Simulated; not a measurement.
**C₂H₈N₂OW: one molecule under many settings**

Aim: run C₂H₈N₂OW under a spread of inputs, and see what each costs and gives.

Method: the settings change from run to run; program: unnamed code, Gaussian basis.

1 further run of the same task is left out (for a known fault of the program). Runs told in other sessions of the task aren't counted.

## 1. The molecule

An earlier PBE0-D4 in a triple-zeta def2 set relaxation fixed the geometry. W takes a core potential in def2 sets; no spin-orbit term is included.

SMILES `C[O][W]([CH3])(=[NH])=[NH]`, 14 atoms, charge 0, spin multiplicity 1.

Atoms are counted from 1 here; the program's logs count them from 0.

Bond lengths: C1–O2 1.401 Å, C1–H7 1.094 Å, C1–H8 1.093 Å, C1–H9 1.094 Å, O2–W3 1.879 Å, W3–C4 2.125 Å, W3–N5 1.753 Å, W3–N6 1.752 Å, C4–H10 1.091 Å, C4–H11 1.094 Å, C4–H12 1.094 Å, N5–H13 1.008 Å, N6–H14 1.006 Å. Angles: O2–C1–H7 109.9°, O2–C1–H8 108.9°, O2–C1–H9 111.4°, H7–C1–H8 108.5°, H7–C1–H9 109.1°, H8–C1–H9 109.0°, C1–O2–W3 139.1°, O2–W3–C4 109.5°, O2–W3–N5 112.0°, O2–W3–N6 113.1°, C4–W3–N5 104.1°, C4–W3–N6 104.0°, N5–W3–N6 113.4°, W3–C4–H10 111.4°, W3–C4–H11 109.4°, W3–C4–H12 109.7°, H10–C4–H11 108.4°, H10–C4–H12 108.4° and more.

## 2. CAM-B3LYP/def2-TZVPD

This run has D3(BJ) with three-body dispersion.

The input, in.yaml:

```yaml
crystal:
  periodic: [false, false, false]
  atoms:
    - {symbol: C, position_ang: [-0.742773, -0.924764, 2.254985]}
    - {symbol: O, position_ang: [-0.705505, -0.823179, 0.857745]}
    - {symbol: W, position_ang: [-0.161706, 0.397052, -0.463409]}
    - {symbol: C, position_ang: [1.307563, -0.508378, -1.702894]}
    - {symbol: N, position_ang: [0.657012, 1.787595, 0.222446]}
    - {symbol: N, position_ang: [-1.446683, 0.825505, -1.573860]}
    - {symbol: H, position_ang: [-1.759870, -0.742500, 2.614331]}
    - {symbol: H, position_ang: [-0.448701, -1.937237, 2.544587]}
    - {symbol: H, position_ang: [-0.062890, -0.207787, 2.725447]}
    - {symbol: H, position_ang: [1.646177, 0.174459, -2.483898]}
    - {symbol: H, position_ang: [0.883387, -1.395865, -2.181505]}
    - {symbol: H, position_ang: [2.172219, -0.798017, -1.098661]}
    - {symbol: H, position_ang: [0.791951, 2.778250, 0.352171]}
    - {symbol: H, position_ang: [-2.130171, 1.374866, -2.067484]}
basis:
  gaussian: {orbitals: def2-TZVPD}
hamiltonian: {xc: {name: CAM-B3LYP}, dispersion: d3bjatm}
output: {forces: true}
```

Launch:

```sh
dft run in.yaml --threads 4 --pin off --events-out ev --progress --plain --max-ram 11315MiB
```

The log of the run, cut to the lines that bear on the results:

```text
Functional definition: CAM-B3LYP
  name "CAM-B3LYP"
  cite "Yanai, Tew & Handy, Chem. Phys. Lett. 393, 51 (2004) doi:10.1016/j.cplett.2004.06.011"
  cite "Iikura, Tsuneda, Yanai & Hirao, J. Chem. Phys. 115, 3540 (2001) doi:10.1063/1.1383587"
  cite "Becke, Phys. Rev. A 38, 3098 (1988) doi:10.1103/PhysRevA.38.3098"
  cite "Lee, Yang & Parr, Phys. Rev. B 37, 785 (1988) doi:10.1103/PhysRevB.37.785"
  cite "Vosko, Wilk & Nusair, Can. J. Phys. 58, 1200 (1980) doi:10.1139/p80-159"
[...]
  # Exact exchange under (alpha + beta erf(omega r))/r, Becke's under what is left of 1/r.
[...]
1691 factors; their error is unknown
690 factors; integrals over basis functions are off by at most 5.9e-6 eV
[...]
mean field -9057.93717640 eV, -332.8730515423 hartree, gradient 4.9e-5 eV, S^2 0.000000; 0 other end points of the search recorded, 0 dependent functions left out
[...]
reference -9057.93735842 eV, -332.8730582315 hartree; 28, 28 occupied and 275, 275 virtual orbitals, 1691 factors
Total energy: -9058.22284462 eV, -332.8835496557 hartree
Atom 0 at    -0.742773    -0.924764     2.254985 Å, force    -0.022801    -0.090034     0.291748 eV/Å
Atom 1 at    -0.705505    -0.823179     0.857745 Å, force     0.007115     0.014197    -0.106110 eV/Å
Atom 2 at    -0.161706     0.397052    -0.463409 Å, force    -0.025790     0.030359    -0.027396 eV/Å
Atom 3 at     1.307563    -0.508378    -1.702894 Å, force     0.107784    -0.086154    -0.074363 eV/Å
Atom 4 at     0.657012     1.787595     0.222446 Å, force     0.025780     0.092516     0.056106 eV/Å
Atom 5 at    -1.446683     0.825505    -1.573860 Å, force    -0.096281     0.024355    -0.053505 eV/Å
Atom 6 at    -1.759870    -0.742500     2.614331 Å, force     0.077014    -0.009642    -0.034471 eV/Å
Atom 7 at    -0.448701    -1.937237     2.544587 Å, force    -0.020666     0.078982    -0.019363 eV/Å
Atom 8 at    -0.062890    -0.207787     2.725447 Å, force    -0.047051    -0.044813    -0.052486 eV/Å
Atom 9 at     1.646177     0.174459    -2.483898 Å, force    -0.018177    -0.057851     0.053152 eV/Å
Atom 10 at     0.883387    -1.395865    -2.181505 Å, force     0.047391     0.057583     0.028131 eV/Å
Atom 11 at     2.172219    -0.798017    -1.098661 Å, force    -0.055540     0.010554    -0.059162 eV/Å
Atom 12 at     0.791951     2.778250     0.352171 Å, force     0.008001    -0.015619    -0.000622 eV/Å
Atom 13 at    -2.130171     1.374866    -2.067484 Å, force     0.013220    -0.004433    -0.001659 eV/Å
Dipole moment:    -0.029681     0.063612     0.258039 e Å
```

It took 10 s on 4 threads of AMD EPYC 7R43, shared host; peak memory 1.4 GiB.

Largest force 0.306 eV/Å, dipole 1.28 D.

## 3. LC-wPBE/def2-SVP

Set apart from the defaults: multiplicity 3, high accuracy.

in.yaml, as its differences from that of step 2:

```diff
@@ -18,4 +18,6 @@
 basis:
-  gaussian: {orbitals: def2-TZVPD}
-hamiltonian: {xc: {name: CAM-B3LYP}, dispersion: d3bjatm}
+  gaussian: {orbitals: def2-SVP}
+magnetization: {spin_polarized: true, initial_magnetization: 2}
+hamiltonian: {xc: {name: LC-wPBE}}
+accuracy: high
 output: {forces: true}
```

The command is unchanged.

The log of the run, cut to the lines that bear on the results:

```text
Functional definition: LC-wPBE
  name "LC-wPBE"
  cite "Vydrov & Scuseria, J. Chem. Phys. 125, 234109 (2006) doi:10.1063/1.2409292"
  cite "Heyd & Scuseria, J. Chem. Phys. 120, 7274 (2004) doi:10.1063/1.1668634"
  cite "Ernzerhof & Perdew, J. Chem. Phys. 109, 3313 (1998) doi:10.1063/1.476928"
  cite "Perdew, Burke & Ernzerhof, Phys. Rev. Lett. 77, 3865 (1996) doi:10.1103/PhysRevLett.77.3865"
  parent pbe
[...]
3453 factors; integrals over basis functions are off by at most 2.7e-8 eV
827 factors; integrals over basis functions are off by at most 2.8e-9 eV
[...]
mean field -9045.27280322 eV, -332.4076444123 hartree, gradient 6.1e-8 eV, S^2 2.012399; 6 other end points of the search recorded, 0 dependent functions left out
[...]
reference -9045.27280322 eV, -332.4076444123 hartree; 29, 27 occupied and 113, 115 virtual orbitals, 3453 factors
[...]
Atom 4 at     0.657012     1.787595     0.222446 Å, force    -0.122277     0.095084    -0.251775 eV/Å
Atom 5 at    -1.446683     0.825505    -1.573860 Å, force    -5.381960     1.951932    -4.779137 eV/Å
Atom 6 at    -1.759870    -0.742500     2.614331 Å, force    -0.244538     0.063274     0.181206 eV/Å
Atom 7 at    -0.448701    -1.937237     2.544587 Å, force     0.077787    -0.233535     0.181103 eV/Å
Atom 8 at    -0.062890    -0.207787     2.725447 Å, force     0.119047     0.160364     0.117094 eV/Å
Atom 9 at     1.646177     0.174459    -2.483898 Å, force     0.179671     0.143210    -0.314580 eV/Å
Atom 10 at     0.883387    -1.395865    -2.181505 Å, force    -0.014586    -0.296743    -0.088738 eV/Å
Atom 11 at     2.172219    -0.798017    -1.098661 Å, force     0.202149    -0.199979     0.006564 eV/Å
Atom 12 at     0.791951     2.778250     0.352171 Å, force     0.364581     0.212763     0.226203 eV/Å
Atom 13 at    -2.130171     1.374866    -2.067484 Å, force    -0.551229    -0.035333    -0.281663 eV/Å
Dipole moment:    -0.496502     0.259072     0.004207 e Å
```

Run time: 21 s. Hardware: 4 threads of AMD EPYC 7R43, shared host; peak memory 0.98 GiB.

Largest force 7.458 eV/Å, dipole 2.69 D, ⟨S²⟩ 2.012.

## 4. r2SCAN0/def2-SVPD

This run has the search for lower states set to off.

in.yaml, as its differences from that of step 3:

```diff
@@ -18,6 +18,4 @@
 basis:
-  gaussian: {orbitals: def2-SVP}
-magnetization: {spin_polarized: true, initial_magnetization: 2}
-hamiltonian: {xc: {name: LC-wPBE}}
-accuracy: high
-output: {forces: true}
+  gaussian: {orbitals: def2-SVPD}
+hamiltonian: {xc: {name: r2SCAN0}}
+scf: {lower_state_search: off}
```

The command is unchanged.

The log of the run, cut to the lines that bear on the results:

```text
Functional definition: r2SCAN0
  name "r2SCAN0"
  cite "Bursch, Neugebauer, Ehlert & Grimme, J. Chem. Phys. 156, 134105 (2022) doi:10.1063/5.0086040"
  cite "Furness, Kaplan, Ning, Perdew & Sun, J. Phys. Chem. Lett. 11, 8208 (2020) doi:10.1021/acs.jpclett.0c02405"
  cite "Furness, Kaplan, Ning, Perdew & Sun, J. Phys. Chem. Lett. 11, 9248 (2020) doi:10.1021/acs.jpclett.0c03077"
  parent r2scan
[...]
1741 factors; their error is unknown
[...]
mean field -9048.28566702 eV, -332.5183651148 hartree, gradient 7.4e-6 eV, S^2 0.000000; 0 other end points of the search recorded, 0 dependent functions left out
reference -9048.28568457 eV, -332.5183657595 hartree; 28, 28 occupied and 174, 174 virtual orbitals, 1741 factors
Total energy: -9048.28568457 eV, -332.5183657595 hartree
Checks for a lower state left out: stability, starts, cluster_reference, orbital_swaps, neighbouring_geometries, increment
```

It took 3.1 s on 4 threads of AMD EPYC 7R43, shared host.

## 5. B3LYP5/def2-SVP

Options: atoms shaken by 0.03 Å.

The input, in.yaml:

```yaml
crystal:
  periodic: [false, false, false]
  atoms:
    - {symbol: C, position_ang: [-0.754734, -0.936902, 2.244244]}
    - {symbol: O, position_ang: [-0.698876, -0.844201, 0.852370]}
    - {symbol: W, position_ang: [-0.176970, 0.392109, -0.479359]}
    - {symbol: C, position_ang: [1.373320, -0.453695, -1.674057]}
    - {symbol: N, position_ang: [0.699537, 1.777183, 0.191074]}
    - {symbol: N, position_ang: [-1.433670, 0.860017, -1.616513]}
    - {symbol: H, position_ang: [-1.764526, -0.724050, 2.661004]}
    - {symbol: H, position_ang: [-0.484551, -1.948352, 2.537540]}
    - {symbol: H, position_ang: [-0.053537, -0.181861, 2.736234]}
    - {symbol: H, position_ang: [1.655534, 0.138798, -2.498367]}
    - {symbol: H, position_ang: [0.811941, -1.398725, -2.199635]}
    - {symbol: H, position_ang: [2.193891, -0.796480, -1.065568]}
    - {symbol: H, position_ang: [0.803381, 2.789810, 0.376263]}
    - {symbol: H, position_ang: [-2.162005, 1.439456, -2.095852]}
basis:
  gaussian: {orbitals: def2-SVP}
hamiltonian: {xc: {name: B3LYP5}}
output: {forces: true}
```

The command is unchanged.

The log of the run, cut to the lines that bear on the results:

```text
Functional definition: B3LYP5
  name "B3LYP5"
  cite "Stephens, Devlin, Chabalowski & Frisch, J. Phys. Chem. 98, 11623 (1994) doi:10.1021/j100096a001"
  cite "Becke, Phys. Rev. A 38, 3098 (1988) doi:10.1103/PhysRevA.38.3098"
  cite "Lee, Yang & Parr, Phys. Rev. B 37, 785 (1988) doi:10.1103/PhysRevB.37.785"
  cite "Vosko, Wilk & Nusair, Can. J. Phys. 58, 1200 (1980) doi:10.1139/p80-159"
[...]
1438 factors; integrals over basis functions are off by at most 1.3e-3 eV
[...]
mean field -9048.61778561 eV, -332.5305702476 hartree, gradient 4.9e-5 eV, S^2 0.000000; 0 other end points of the search recorded, 0 dependent functions left out
[...]
reference -9048.61812366 eV, -332.5305826710 hartree; 28, 28 occupied and 114, 114 virtual orbitals, 1438 factors
Total energy: -9048.61812366 eV, -332.5305826710 hartree
[...]
Atom 4 at     0.699537     1.777183     0.191074 Å, force    -0.435097     0.620732     0.394431 eV/Å
Atom 5 at    -1.433670     0.860017    -1.616513 Å, force    -1.225619     0.819059    -0.793785 eV/Å
Atom 6 at    -1.764526    -0.724050     2.661004 Å, force     0.072560    -0.079191    -0.367957 eV/Å
Atom 7 at    -0.484551    -1.948352     2.537540 Å, force     0.224175    -0.446745     0.258335 eV/Å
Atom 8 at    -0.053537    -0.181861     2.736234 Å, force    -0.496932    -0.828424    -0.407494 eV/Å
Atom 9 at     1.655534     0.138798    -2.498367 Å, force     0.747869     1.136354    -1.149247 eV/Å
Atom 10 at     0.811941    -1.398725    -2.199635 Å, force     1.357352     1.713124     1.215754 eV/Å
Atom 11 at     2.193891    -0.796480    -1.065568 Å, force     0.693139    -0.205542     0.324197 eV/Å
Atom 12 at     0.803381     2.789810     0.376263 Å, force     0.026152    -0.683546    -0.230336 eV/Å
Atom 13 at    -2.162005     1.439456    -2.095852 Å, force     0.903817    -0.731293     0.556326 eV/Å
Dipole moment:    -0.081099     0.126374     0.248709 e Å
```

Wall time 2.4 s (4 threads of AMD EPYC 7R43, shared host).

Largest force 4.266 eV/Å, dipole 1.40 D.

## 6. PBE-QIDH/def2-SVPD

Set apart from the defaults: a grid of angular degree 47.

The input, in.yaml:

```yaml
crystal:
  periodic: [false, false, false]
  atoms:
    - {symbol: C, position_ang: [-0.742773, -0.924764, 2.254985]}
    - {symbol: O, position_ang: [-0.705505, -0.823179, 0.857745]}
    - {symbol: W, position_ang: [-0.161706, 0.397052, -0.463409]}
    - {symbol: C, position_ang: [1.307563, -0.508378, -1.702894]}
    - {symbol: N, position_ang: [0.657012, 1.787595, 0.222446]}
    - {symbol: N, position_ang: [-1.446683, 0.825505, -1.573860]}
    - {symbol: H, position_ang: [-1.759870, -0.742500, 2.614331]}
    - {symbol: H, position_ang: [-0.448701, -1.937237, 2.544587]}
    - {symbol: H, position_ang: [-0.062890, -0.207787, 2.725447]}
    - {symbol: H, position_ang: [1.646177, 0.174459, -2.483898]}
    - {symbol: H, position_ang: [0.883387, -1.395865, -2.181505]}
    - {symbol: H, position_ang: [2.172219, -0.798017, -1.098661]}
    - {symbol: H, position_ang: [0.791951, 2.778250, 0.352171]}
    - {symbol: H, position_ang: [-2.130171, 1.374866, -2.067484]}
basis:
  gaussian: {orbitals: def2-SVPD, final_grid: {core_spheres: 20, valence_spheres: 16, degree: 47}}
hamiltonian: {xc: {name: PBE-QIDH}}
output: {forces: true}
```

Launched as before.

The log of the run, cut to the lines that bear on the results:

```text
Functional definition: PBE-QIDH
  name "PBE-QIDH"
  cite "Brémond, Sancho-García, Pérez-Jiménez & Adamo, J. Chem. Phys. 141, 031101 (2014) doi:10.1063/1.4890314"
  cite "Perdew, Burke & Ernzerhof, Phys. Rev. Lett. 77, 3865 (1996) doi:10.1103/PhysRevLett.77.3865"
[...]
1965 factors; integrals over basis functions are off by at most 1.3e-3 eV
[...]
mean field -9025.98676338 eV, -331.6988955207 hartree, gradient 3.5e-6 eV, S^2 0.000000; 0 other end points of the search recorded, 0 dependent functions left out
5 core orbitals not correlated: weight in the atoms' cores, before any rotation towards them, 1.000 or more for the frozen orbitals, at most 0.000 for the correlated occupied ones
reference -9025.98678398 eV, -331.6988962778 hartree; 23, 23 occupied and 174, 174 virtual orbitals, 1965 factors
second order -39.70177283 eV of doubles, -0.00000000 eV of singles
[...]
Atom 4 at     0.657012     1.787595     0.222446 Å, force     0.146726     0.302563     0.080978 eV/Å
Atom 5 at    -1.446683     0.825505    -1.573860 Å, force    -0.208626     0.154096    -0.236933 eV/Å
Atom 6 at    -1.759870    -0.742500     2.614331 Å, force    -0.068883     0.018727     0.019755 eV/Å
Atom 7 at    -0.448701    -1.937237     2.544587 Å, force     0.026350    -0.065559     0.021023 eV/Å
Atom 8 at    -0.062890    -0.207787     2.725447 Å, force     0.058083     0.067569     0.009690 eV/Å
Atom 9 at     1.646177     0.174459    -2.483898 Å, force     0.057078     0.083990    -0.114330 eV/Å
Atom 10 at     0.883387    -1.395865    -2.181505 Å, force    -0.064963    -0.102496    -0.048415 eV/Å
Atom 11 at     2.172219    -0.798017    -1.098661 Å, force     0.095474    -0.029144     0.083952 eV/Å
Atom 12 at     0.791951     2.778250     0.352171 Å, force     0.032734     0.124016     0.029542 eV/Å
Atom 13 at    -2.130171     1.374866    -2.067484 Å, force    -0.091692     0.058935    -0.073607 eV/Å
Dipole moment:    -0.043982     0.122283     0.245904 e Å
```

Wall time 24 s (4 threads of AMD EPYC 7R43, shared host); peak memory 0.83 GiB.

Largest force 0.561 eV/Å, dipole 1.34 D.

## 7. CAM-B3LYP/def2-TZVPD

Set apart from the defaults: D3(BJ) with three-body dispersion.

in.yaml, as its differences from that of step 6:

```diff
@@ -18,4 +18,3 @@
 basis:
-  gaussian: {orbitals: def2-SVPD, final_grid: {core_spheres: 20, valence_spheres: 16, degree: 47}}
-hamiltonian: {xc: {name: PBE-QIDH}}
-output: {forces: true}
+  gaussian: {orbitals: def2-TZVPD}
+hamiltonian: {xc: {name: CAM-B3LYP}, dispersion: d3bjatm}
```

Same command.

The log of the run, cut to the lines that bear on the results:

```text
Functional definition: CAM-B3LYP
  name "CAM-B3LYP"
  cite "Yanai, Tew & Handy, Chem. Phys. Lett. 393, 51 (2004) doi:10.1016/j.cplett.2004.06.011"
  cite "Iikura, Tsuneda, Yanai & Hirao, J. Chem. Phys. 115, 3540 (2001) doi:10.1063/1.1383587"
  cite "Becke, Phys. Rev. A 38, 3098 (1988) doi:10.1103/PhysRevA.38.3098"
  cite "Lee, Yang & Parr, Phys. Rev. B 37, 785 (1988) doi:10.1103/PhysRevB.37.785"
  cite "Vosko, Wilk & Nusair, Can. J. Phys. 58, 1200 (1980) doi:10.1139/p80-159"
[...]
  # Exact exchange under (alpha + beta erf(omega r))/r, Becke's under what is left of 1/r.
[...]
1691 factors; their error is unknown
690 factors; integrals over basis functions are off by at most 5.9e-6 eV
[...]
mean field -9057.93717910 eV, -332.8730516417 hartree, gradient 3.4e-5 eV, S^2 0.000000; 0 other end points of the search recorded, 0 dependent functions left out
reference -9057.93736112 eV, -332.8730583308 hartree; 28, 28 occupied and 275, 275 virtual orbitals, 1691 factors
Total energy: -9058.22284732 eV, -332.8835497550 hartree
```

It took 6.5 s on 4 threads of AMD EPYC 7R43, shared host; peak memory 1 GiB.

## 8. revPBE0/def2-SVPD

This run has high accuracy.

in.yaml, as its differences from that of step 7:

```diff
@@ -18,3 +18,4 @@
 basis:
-  gaussian: {orbitals: def2-TZVPD}
-hamiltonian: {xc: {name: CAM-B3LYP}, dispersion: d3bjatm}
+  gaussian: {orbitals: def2-SVPD}
+hamiltonian: {xc: {name: revPBE0}}
+accuracy: high
```

The command is unchanged.

The log of the run, cut to the lines that bear on the results:

```text
Functional definition: revPBE0
  name "revPBE0"
  cite "Zhang & Yang, Phys. Rev. Lett. 80, 890 (1998) doi:10.1103/PhysRevLett.80.890"
  cite "Adamo & Barone, J. Chem. Phys. 110, 6158 (1999) doi:10.1063/1.478522"
  cite "Perdew, Burke & Ernzerhof, Phys. Rev. Lett. 77, 3865 (1996) doi:10.1103/PhysRevLett.77.3865"
[...]
4162 factors; integrals over basis functions are off by at most 3.3e-9 eV
[...]
mean field -9051.14459590 eV, -332.6234288133 hartree, gradient 5.6e-8 eV, S^2 0.000000; 0 other end points of the search recorded, 0 dependent functions left out
reference -9051.14460194 eV, -332.6234290351 hartree; 28, 28 occupied and 174, 174 virtual orbitals, 4162 factors
Total energy: -9051.14460194 eV, -332.6234290351 hartree
```

Run time: 12 s. Hardware: 4 threads of AMD EPYC 7R43, shared host; peak memory 1.4 GiB.

## 9. The runs in one table

```
               level  charge  multiplicity  geometry  functions  energy (eV)   time
CAM-B3LYP/def2-TZVPD       0             1   relaxed        303    -9058.223   10 s
    LC-wPBE/def2-SVP       0             3   relaxed        142    -9045.273   21 s
   r2SCAN0/def2-SVPD       0             1   relaxed        202    -9048.286  3.1 s
     B3LYP5/def2-SVP       0             1    shaken        142    -9048.618  2.4 s
  PBE-QIDH/def2-SVPD       0             1   relaxed        202    -9039.221   24 s
CAM-B3LYP/def2-TZVPD       0             1   relaxed        303    -9058.223  6.5 s
   revPBE0/def2-SVPD       0             1   relaxed        202    -9051.145   12 s
```

## 10. Results

| quantity | value |
| --- | --- |
| runs | 7 |
| quickest | B3LYP5/def2-SVP, 2.4 s |
| slowest | PBE-QIDH/def2-SVPD, 24 s |
| spread of total energies, same state and geometry | 19.0 eV |
| dipole, same state and geometry | 1.28 to 1.34 D |

PBE-QIDH/def2-SVPD took 10 times as long as B3LYP5/def2-SVP. The jobs differ in tasks and options as well as level. Total energies at one charge and spin differ by 19 eV between levels, so only differences within one level mean anything. At the PBE0-D4/def2-TZVP geometry and in the same state, the sound runs without point charges leave forces up to 0.56 eV/Å (PBE-QIDH/def2-SVPD), against 4.3 eV/Å where the atoms were moved.
